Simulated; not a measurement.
**Sn3Bi: how settings move the results**

The task here is to estimate one member of a computed series from the others.

Computed with an electronic-structure code (DFT PBEsol, scalar-relativistic, plane waves, PAW for the base; runs at other levels say so in their headings and inputs, unless a step's input says otherwise).

1 further run of the same task is left out (set aside as unsound or not needed). Runs told in other sessions of the task aren't counted.

### The structure to begin with

The structure is cubic, space group Fm-3m (No. 225). The conventional cell has a = 7.698 Å, b = 7.698 Å, c = 7.698 Å, α = 90.00°, β = 90.00°, γ = 90.00°. Sn (site symmetry m-3m) has 8 Sn at 3.33 Å in its first shell of neighbours. Sn (site symmetry -43m) has 4 Sn at 3.33 Å and 4 Bi at 3.33 Å in its first shell of neighbours. Bi (site symmetry m-3m) is surrounded by 8 Sn at 3.33 Å.

As a file:

```xyz
4
Lattice="0.0000 3.8490 3.8490 3.8490 0.0000 3.8490 3.8490 3.8490 0.0000" Properties=species:S:1:pos:R:3 pbc="T T T"
Sn    0.0000    0.0000    0.0000
Sn    1.9245    1.9245    1.9245
Sn    5.7735    5.7735    5.7735
Bi    3.8490    3.8490    3.8490
```

The structure comes from the Materials Project (structure only); it is used as listed.

### The base input

input.yaml

```yaml
crystal:
  lattice:
    - [0.0, 3.849017, 3.849017]
    - [3.849017, 0.0, 3.849017]
    - [3.849017, 3.849017, 0.0]
  atoms:
    - { symbol: Sn, position: [0.0, 0.0, 0.0] }
    - { symbol: Sn, position: [0.25, 0.25, 0.25] }
    - { symbol: Sn, position: [0.75, 0.75, 0.75] }
    - { symbol: Bi, position: [0.5, 0.5, 0.5] }
basis:
  ecutwfc: 420
kpoints:
  mp_grid: { grid: [10, 10, 10] }
hamiltonian:
  xc: pbesol
scf:
  occupations: { method: gaussian, width: 0.1 }
output:
  forces: true
  stress: true
  eigenvalues: true
  populations: true
  write_density: true
  write_potential: true
  elf: true
  volumetric_format: npy
```


Set-up of the first run:

input.yaml

```yaml
crystal:
  lattice:
    - [0.0, 3.849017, 3.849017]
    - [3.849017, 0.0, 3.849017]
    - [3.849017, 3.849017, 0.0]
  atoms:
    - { symbol: Sn, position: [0.0, 0.0, 0.0] }
    - { symbol: Sn, position: [0.25, 0.25, 0.25] }
    - { symbol: Sn, position: [0.75, 0.75, 0.75] }
    - { symbol: Bi, position: [0.5, 0.5, 0.5] }
basis:
  ecutwfc: 420
kpoints:
  mp_grid: { grid: [10, 10, 10] }
hamiltonian:
  xc: lda
scf:
  occupations: { method: gaussian, width: 0.1 }
output:
  forces: true
  stress: true
  eigenvalues: true
relax:
  adjacent_minimum: "off"
  f_tol: 0.01
  max_steps: 60
  cell: { stress_tol: 0.05 }
```

The run is started by

```
$ dft run input.yaml --threads 1 --pin off --max-ram 2560MiB --backend cpu --events-out ev --progress --plain --runs-dir out
```

Among the steps run: Relaxation, functional: LDA; Relaxation, functional: PBEsol; Relaxation, functional: PBE; Relaxation, functional: r2SCAN.

One of the session's tables, all rows but one given; the rest of the session is left out.

| functional | a (Å) | volume (Å³/atom) |
| --- | --- | --- |
| LDA | 7.531 | 26.70 |
| PBEsol | 7.594 | 27.38 |
| PBE | 7.734 | 28.92 |
| r2SCAN | ? | ? |

**Question.** Estimate the row for r2SCAN.

As computed: a (Å): 7.680; volume (Å³/atom): 28.31. In the column «a (Å)» it lies between PBEsol (7.594) and PBE (7.734).

Wall time of the runs with 4 atoms in the input, where recorded: PBEsol single point, 6.6 s; PBE cell relaxation, 13 s; PBEsol cell relaxation, 16 s; LDA cell relaxation, 16 s; r2SCAN cell relaxation, 29 s. They ran on one thread of AMD EPYC 9R45 (Zen 5) or Intel Xeon 6975P-C (Granite Rapids). Each time covers all that its run computed. The hosts were shared, and the program was a development build.
